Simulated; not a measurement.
# AsH3Se (triplet): inputs that go wrong at a displaced geometry (v2)

2 inputs are run for AsH3Se (triplet) as typed; the log has to tell whether the result can be used and what must change.

Computed with an electronic-structure code, Gaussian basis. Level: the settings change from run to run.

## 1. The system

The geometry is a PBE0/def2-TZVP stationary point (not a proven minimum) with its atoms shifted at random (size 0.100 Å). No spin-orbit coupling is included. The filled d shell of As, Se counts as core when cores are frozen.

5 atoms, charge 0, spin multiplicity 3.

Atoms are counted from 1 here; the program's logs count them from 0.

Bond lengths: As1–Se2 2.650 Å, As1–H3 1.558 Å, As1–H4 1.594 Å, Se2–H5 1.367 Å. Angles: Se2–As1–H3 167.8°, Se2–As1–H4 95.9°, H3–As1–H4 94.1°, As1–Se2–H5 93.2°.

## 2. Attempt 1

The input, in.yaml:

```yaml
crystal:
  periodic: [false, false, false]
  atoms:
    - {symbol: As, position_ang: [0.084265, 0.030768, 1.337363]}
    - {symbol: Se, position_ang: [-0.080609, -0.030701, -1.307030]}
    - {symbol: H, position_ang: [-0.003989, 0.338492, 2.861641]}
    - {symbol: H, position_ang: [0.079120, -1.550632, 1.539924]}
    - {symbol: H, position_ang: [-0.023939, 1.330175, -1.419479]}
basis:
  gaussian: {orbitals: cc-pVDZ, fitting: {mean_field: def2-universal-jkfit}, point_charges: [{charge: -0.50, position_ang: [3.289, -0.485, -0.103]}]}
magnetization: {spin_polarized: false, initial_magnetization: 2}
correlation: {method: fic_mrcisd_q, electrons: outside_noble_gas, active_space: {window: {electrons: 2, orbitals: 200}}}
```

Command:

```sh
$ dft run in.yaml --threads 1 --pin off --events-out ev --progress --plain --max-ram 2393MiB
```

Standard output:

```text
Functional definition: HF
  name "HF"
  cite "Fock, Z. Phys. 61, 126 (1930) doi:10.1007/BF01340294"
  parent pbe
  exchange = exact_x
  correlation = 0
586 factors; integrals over basis functions are off by at most 4.3e-1 eV
mean field evaluation 1: about -126141.5221 eV, gradient 1.1e1 eV
mean field evaluation 2: about -126142.3005 eV, gradient 4.8e0 eV
mean field evaluation 4: about -126142.4960 eV, gradient 6.8e-1 eV
mean field evaluation 8: about -126142.5132 eV, gradient 5.1e-6 eV
mean field evaluation 16: about -126142.1851 eV, gradient 3.8e0 eV
mean field -126142.51315144 eV, -4635.6518558491 hartree, gradient 5.1e-6 eV, S^2 2.000000; 4 other end points of the search recorded, 0 dependent functions left out
reference -126142.51315144 eV, -4635.6518558491 hartree; 36, 34 occupied and 33, 35 virtual orbitals, 586 factors
Error: 2 electrons in 200 orbitals form no window around the highest filled level of the reference
```

Run time: 7 s. Hardware: 1 thread of Intel Xeon at 2.50GHz, shared host.

What is wrong: The run stopped with an error. The active window can't be built from these electrons and orbitals. Cure: choose counts that fit the spin, the electrons and the basis.

## 3. Attempt 2

The input, in.yaml:

```yaml
crystal:
  periodic: [false, false, false]
  atoms:
    - {symbol: As, position_ang: [0.084265, 0.030768, 1.337363]}
    - {symbol: Se, position_ang: [-0.080609, -0.030701, -1.307030]}
    - {symbol: H, position_ang: [-0.003989, 0.338492, 2.861641]}
    - {symbol: H, position_ang: [0.079120, -1.550632, 1.539924]}
    - {symbol: H, position_ang: [-0.023939, 1.330175, -1.419479]}
basis:
  gaussian: {orbitals: cc-pVDZ}
correlation: {active_space: {window: {electrons: 4, orbitals: 4}}}
magnetization: {spin_polarized: true, initial_magnetization: 2}
```

Same command.

Standard output:

```text
Error: invalid value for `correlation.active_space`: it starts from restricted Hartree–Fock orbitals; set hamiltonian.xc: hf without magnetization.spin_polarized
```

Run time: 0.03 s. Hardware: 1 thread of Intel Xeon at 2.50GHz, shared host.

Diagnosis: The run was refused. An active space is asked on unrestricted orbitals. Fix: drop spin_polarized: true.

## 4. How the runs ended

```
attempt                    level                ended                                                               cause    time
      1  MRCISD+Q(2,200)/cc-pVDZ  stopped by an error  the active window can't be built from these electrons and orbitals     7 s
      2      CASSCF(4,4)/cc-pVDZ              refused                   an active space is asked on unrestricted orbitals  0.03 s
```

1 stopped by an error, 1 refused.
